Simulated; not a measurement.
# Sr2CdPt2: what changed settings do, part 2 of 2

Aim: change settings of a sound input for Sr2CdPt2 at random, sound and unsound, see how each run ends, and step back from each failure until it runs.

DFT PBE, scalar-relativistic, plane waves, PAW for the reference; the trials change it, as their inputs show.

These settings were drawn at random to show what each does; none of the numbers is a converged property of the crystal.

The input of step 2, to which the differences refer:

```yaml
crystal:
  lattice:
    - [-2.2798, 2.96755, 4.5937]
    - [2.2798, -2.96755, 4.5937]
    - [2.2798, 2.96755, -4.5937]
  atoms:
    - { symbol: Sr, position: [0.69995, 0.19995, 0.5] }
    - { symbol: Sr, position: [0.30005, 0.80005, 0.5] }
    - { symbol: Cd, position: [0.0, 0.0, 0.0] }
    - { symbol: Pt, position: [0.73034, 0.5, 0.23034] }
    - { symbol: Pt, position: [0.26966, 0.5, 0.76966] }
basis:
  ecutwfc: 420
kpoints:
  mp_grid: { grid: [4, 4, 4] }
hamiltonian:
  xc: pbe
scf:
  occupations: { method: gaussian, width: 0.1 }
output:
  forces: true
  stress: true
  eigenvalues: true
```

## Step 5: Trial 3

input.yaml: that of step 2 with these lines changed.

```diff
@@ -12,5 +12,5 @@
 basis:
-  ecutwfc: 420
+  ecutwfc: 570
 kpoints:
-  mp_grid: { grid: [4, 4, 4] }
+  mp_grid: { grid: [2, 2, 2] }
 hamiltonian:
@@ -18,3 +18,3 @@
 scf:
-  occupations: { method: gaussian, width: 0.1 }
+  occupations: { method: methfessel_paxton, width: 0.11 }
 output:
@@ -23 +23,2 @@
   eigenvalues: true
+  populations: true
```

Run with:

```bash
$ dft run input.yaml --threads 1 --pin off --max-ram 1331MiB --backend cpu --events-out ev --progress --plain --runs-dir out
```

The program printed, shortened:

```text
Warning: RAYON_NUM_THREADS=1 ignored (pool sized by the plan → 1); use --threads N
[...]
Pseudopotentials: kind: paw
Pseudopotential: Sr, paw, valence charge 10, recommended cutoff 420 eV (normal), Sr.paw
Pseudopotential: Cd, paw, valence charge 20, recommended cutoff 420 eV (normal), Cd.paw
Pseudopotential: Pt, paw, valence charge 18, recommended cutoff 420 eV (normal), Pt.paw
Functional definition: PBE
[...]
Crystal: 5 atoms, lattice volume = 124.313 Å³
Basis set: ecut = 570 eV, 3851 PW (Γ), exchange–correlation on 96×96×96 points (8 copies of the dense FFT grid, shifted against one another)
Bands: 46, of which v1, the nominal top of the filled ones, is band 38 counted from 1 (37 counted from 0)
Symmetry: 8 space group operations
Space group: Immm (ITA 71), of the structure as read, at distance tolerance 5.0e-5 Å
k-points: 5 of 8
[...]
Free energy (F): -40392.410452 eV
[...]
E sigma→0 (E₀):  -40392.408505 eV
Entropy (-TS):   -0.007788 eV (-1.558 meV/atom)
Fermi energy:    13.113627 eV
[...]
--- Forces (eV/Å), atoms counted from 1 ---
  atom   1  Sr     0.00000000     0.00000000    -0.14834894
  atom   2  Sr     0.00000000     0.00000000     0.14834894
  atom   3  Cd     0.00000000     0.00000000     0.00000000
  atom   4  Pt     0.00000000    -0.33134957     0.00000000
  atom   5  Pt     0.00000000     0.33134957     0.00000000
[...]
--- Stress (GPa, compression-positive) ---
        1.795337       0.000000       0.000000
        0.000000       1.709909       0.000000
        0.000000       0.000000       1.901432
  P = ⅓ Tr σ = 1.8022 GPa (18.022 kbar)
--- Band table (eV; the first three rows and the last of 5) ---
[...]
--- Löwdin populations: 5 sites ---
  site symbol       q [e]
     0     Sr      8.9175
     1     Sr      8.9175
     2     Cd     19.4013
     3     Pt     18.7543
     4     Pt     18.7543
  spilling = 0.016513 (of n_electrons = 76.000000)
```

It took 8.7 s on 1 thread of an x86-64 CPU, shared host; peak memory 0.46 GiB.

The run converges in 9 SCF iterations on 5 irreducible k-points: energy 43.9 meV per atom above the reference, pressure 1.80 GPa, largest force 0.331 eV/Å, no gap on the mesh.

## Step 6: Trial 4

input.yaml: that of step 2 with these lines changed.

```diff
@@ -12,3 +12,3 @@
 basis:
-  ecutwfc: 420
+  ecutwfc: -300
 kpoints:
@@ -19,2 +19,3 @@
   occupations: { method: gaussian, width: 0.1 }
+  max_iter: 53
 output:
```

Run with:

```bash
$ dft run input.yaml --threads 1 --pin off --max-ram 1331MiB --backend cpu --events-out ev --progress --plain --runs-dir out
```

The program printed:

```text
Error: invalid value for `basis.ecutwfc`: must be finite and > 0; got -300 eV
```

It took 0.41 s on 1 thread, shared host; peak memory 0.08 GiB.

The program refuses the input.

With the wavefunction cutoff set back no drawn change is left, and the reference run shows that this converges.

## Step 7: Trial 5

input.yaml: that of step 2 with these lines changed.

```diff
@@ -12,3 +12,3 @@
 basis:
-  ecutwfc: 420
+  ecutwfc: 210
 kpoints:
@@ -19,2 +19,4 @@
   occupations: { method: gaussian, width: 0.1 }
+  max_iter: 80
+  convergence: { dr2_threshold: "1e-8 eV" }
 output:
```

Run with:

```bash
$ dft run input.yaml --threads 1 --pin off --max-ram 1331MiB --backend cpu --events-out ev --progress --plain --runs-dir out
```

The program printed, shortened:

```text
Warning: basis.ecutwfc = 210 eV is below the records' recommended 420 eV, and the density's cutoff is lower with it unless basis.ecutrho_ratio is high enough to keep the records' density cutoff: compare with a run at a higher cutoff
Warning: output.stress: scf.convergence.dr2_threshold = 1e-8 eV is looser than the 5e-10 eV advised for a printed stress (1e-10 eV for each atom of the cell: 5). What an SCF threshold leaves in a stress goes as its square root, and in the free energy as the threshold itself, and one [...]
Warning: RAYON_NUM_THREADS=1 ignored (pool sized by the plan → 1); use --threads N
[...]
Pseudopotentials: kind: paw
Pseudopotential: Sr, paw, valence charge 10, recommended cutoff 420 eV (normal), Sr.paw
Pseudopotential: Cd, paw, valence charge 20, recommended cutoff 420 eV (normal), Cd.paw
Pseudopotential: Pt, paw, valence charge 18, recommended cutoff 420 eV (normal), Pt.paw
Functional definition: PBE
[...]
Crystal: 5 atoms, lattice volume = 124.313 Å³
Basis set: ecut = 210 eV, 833 PW (Γ), exchange–correlation on 60×60×60 points (8 copies of the dense FFT grid, shifted against one another)
Bands: 46, of which v1, the nominal top of the filled ones, is band 38 counted from 1 (37 counted from 0)
Symmetry: 8 space group operations
Space group: Immm (ITA 71), of the structure as read, at distance tolerance 5.0e-5 Å
k-points: 18 of 64
[...]
SCF iter   1: F=—  HF=-40370.871282 eV  |F-HF|=—  |Δ(HF+E_count)|=         —  Δρ=8.33e-2  dr2=4.98e0  ethr=1.77e-3  ⟨swp⟩=7.9  Hψ=3334  notcnv=0
[...]
SCF iter   9: F=-40369.050147 eV  HF=-40369.050147 eV  |F-HF|=2.74e-9  |Δ(HF+E_count)|=   7.95e-9  Δρ=1.33e-6  dr2=5.34e-9  ethr=1.32e-11  ⟨swp⟩=9.8  Hψ=3375  notcnv=0
[...]
SCF converged after 9 iterations
Free energy (F): -40369.050147 eV
[...]
E sigma→0 (E₀):  -40369.041923 eV
Entropy (-TS):   -0.016447 eV (-3.289 meV/atom)
Fermi energy:    12.854978 eV
[...]
--- Forces (eV/Å), atoms counted from 1 ---
  atom   1  Sr     0.00000000     0.00000000    -0.06690568
  atom   2  Sr     0.00000000     0.00000000     0.06690568
  atom   3  Cd     0.00000000     0.00000000     0.00000000
  atom   4  Pt     0.00000000     0.33607908     0.00000000
  atom   5  Pt     0.00000000    -0.33607908     0.00000000
[...]
--- Stress (GPa, compression-positive) ---
       -0.061630       0.000000       0.000000
        0.000000       2.066891       0.000000
        0.000000       0.000000      -0.767618
  P = ⅓ Tr σ = 0.4125 GPa (4.125 kbar)
--- Band table (eV; the first three rows and the last of 18) ---
[...]
```

Wall time 5.9 s (1 thread of an x86-64 CPU, shared host); peak memory 0.36 GiB.

The run converges in 9 SCF iterations on 18 irreducible k-points: energy 4.72 eV per atom above the reference, pressure 0.41 GPa, largest force 0.336 eV/Å, no gap on the mesh. It warns that the cutoff lies under the recommended one; that the typed SCF threshold is loose for the stress.

## Step 8: Trial 6

input.yaml: that of step 2 with these lines changed.

```diff
@@ -12,9 +12,11 @@
 basis:
-  ecutwfc: 420
+  ecutwfc: 150
 kpoints:
-  mp_grid: { grid: [4, 4, 4] }
+  mp_grid: { grid: [2, 1, 1] }
 hamiltonian:
-  xc: pbe
+  xc: blyp
+  dispersion: rvv10
 scf:
   occupations: { method: gaussian, width: 0.1 }
+  max_iter: 57
 output:
@@ -23 +25,3 @@
   eigenvalues: true
+dielectric:
+  field_mesh: kpoints
```

Run with:

```bash
$ dft run input.yaml --threads 1 --pin off --max-ram 1331MiB --backend cpu --events-out ev --progress --plain --runs-dir out
```

The program printed:

```text
Error: inconsistent input (hamiltonian.dispersion, hamiltonian.xc): `dispersion: rvv10` has no canonical (b, C) pairing for the chosen semilocal exchange/correlation — only rPW86-x + PBE96-c (the original rVV10) and r²SCAN are tabulated
```

It took 0.03 s on 1 thread, shared host; peak memory 0.05 GiB.

The program refuses the input.

## Step 9: Trial 6, with the dispersion correction set back

input.yaml: that of step 8 with these lines changed.

```diff
@@ -17,3 +17,2 @@
   xc: blyp
-  dispersion: rvv10
 scf:
```

Run with:

```bash
$ dft run input.yaml --threads 1 --pin off --max-ram 1331MiB --backend cpu --events-out ev --progress --plain --runs-dir out
```

The program printed:

```text
Error: dielectric: with output.stress: true / relax.cell: / md.ensemble: npt_langevin / elastic: — a dielectric run assembles no stress — the request is not carried onto its reference SCF, so the run would end without the tensor the deck asked for; drop the stress request and compute the stress in a separate scf run of the same crystal
```

Run time: 0.07 s. Hardware: 1 thread, shared host; peak memory 0.05 GiB.

The program refuses the input.

## Step 10: Trial 6, with the task set back

input.yaml: that of step 9 with these lines changed.

```diff
@@ -24,3 +24 @@
   eigenvalues: true
-dielectric:
-  field_mesh: kpoints
```

Run with:

```bash
$ dft run input.yaml --threads 1 --pin off --max-ram 1331MiB --backend cpu --events-out ev --progress --plain --runs-dir out
```

The program printed, shortened:

```text
Warning: basis.ecutwfc = 150 eV is below the records' recommended 420 eV, and the density's cutoff is lower with it unless basis.ecutrho_ratio is high enough to keep the records' density cutoff: compare with a run at a higher cutoff
Warning: crystal.symmetry: narrowed to the stabiliser of the k-point mesh — unitary ops 8 → 4; excluded 4 operations that carry a point of the 2×1×1 mesh (shift [0, 0, 0]) off the mesh (the run samples exactly the mesh kpoints.mp_grid names, as under crystal.symmetry.detect: false, and [...]
Warning: RAYON_NUM_THREADS=1 ignored (pool sized by the plan → 1); use --threads N
[...]
Pseudopotentials: kind: paw
Pseudopotential: Sr, paw, valence charge 10, recommended cutoff 420 eV (normal), Sr.paw
Pseudopotential: Cd, paw, valence charge 20, recommended cutoff 420 eV (normal), Cd.paw
Pseudopotential: Pt, paw, valence charge 18, recommended cutoff 420 eV (normal), Pt.paw
Functional definition: BLYP
[...]
Crystal: 5 atoms, lattice volume = 124.313 Å³
Basis set: ecut = 150 eV, 509 PW (Γ), exchange–correlation on 48×48×48 points (8 copies of the dense FFT grid, shifted against one another)
Bands: 46, of which v1, the nominal top of the filled ones, is band 38 counted from 1 (37 counted from 0)
Symmetry: 4 space group operations
k-points: 2
[...]
SCF iter   1: F=—  HF=-40336.747179 eV  |F-HF|=—  |Δ(HF+E_count)|=         —  Δρ=3.49e-1  dr2=1.29e2  ethr=1.77e-3  ⟨swp⟩=7.5  Hψ=371  notcnv=0
[...]
SCF iter  12: F=-40287.263048 eV  HF=-40287.263048 eV  |F-HF|=4.73e-10  |Δ(HF+E_count)|=   3.45e-8  Δρ=1.57e-6  dr2=3.73e-9  ethr=1.32e-10  ⟨swp⟩=7.0  Hψ=275  notcnv=0
[...]
SCF converged after 12 iterations
Free energy (F): -40287.263048 eV
[...]
E sigma→0 (E₀):  -40287.225731 eV
Entropy (-TS):   -0.074634 eV (-14.927 meV/atom)
Fermi energy:    14.477036 eV
[...]
--- Forces (eV/Å), atoms counted from 1 ---
  atom   1  Sr     0.00000000    -0.24007887     0.50058331
  atom   2  Sr     0.00000000     0.24007887    -0.50058331
  atom   3  Cd     0.00000000     0.00000000     0.00000000
  atom   4  Pt     0.00000000    -1.20199737    -1.05382518
  atom   5  Pt     0.00000000     1.20199737     1.05382518
[...]
--- Stress (GPa, compression-positive) ---
       -7.399558       0.000000       0.000000
        0.000000       7.335965      -4.042384
        0.000000      -4.042384       7.726745
  P = ⅓ Tr σ = 2.5544 GPa (25.544 kbar)
--- Band table (eV) ---
[...]
```

It took 3.7 s on 1 thread of an x86-64 CPU, shared host; peak memory 0.31 GiB.

The run converges in 12 SCF iterations on 2 irreducible k-points: pressure 2.55 GPa, largest force 1.599 eV/Å, no gap on the mesh. It warns that the cutoff lies under the recommended one; that the mesh lowers the symmetry. Forces of this functional on these PAW sets can be off by 10 %.

## Step 11: Summary of the trials

This closing draws on all 2 parts.

```
trial                                                                                  keys drawn  first outcome                             set back  last run, energy against the reference (per atom)  its CPU time
    1                                                       the wavefunction cutoff, the k-points      converged                                 none                                           3.55 meV         8.3 s
    2                                                                             the occupations  not converged                      the occupations                                                n/a          38 s
    3                   the wavefunction cutoff, the k-points, the occupations, the outputs asked      converged                                 none                                           43.9 meV         7.2 s
    4                                                                     the wavefunction cutoff        refused              the wavefunction cutoff                                                n/a        0.26 s
    5                                                     the wavefunction cutoff, the SCF limits      converged                                 none                                            4.72 eV         4.7 s
    6  the dispersion correction, the wavefunction cutoff, the k-points, the task, the functional        refused  the dispersion correction, the task                                                n/a         2.4 s
```

Of the 6 drawn inputs in this table 3 converged at once. Energies (at zero smearing) are compared only where functional, U, dispersion, potentials, charge, fields and number of atoms are the reference's. Settings here are deliberately varied, not converged.
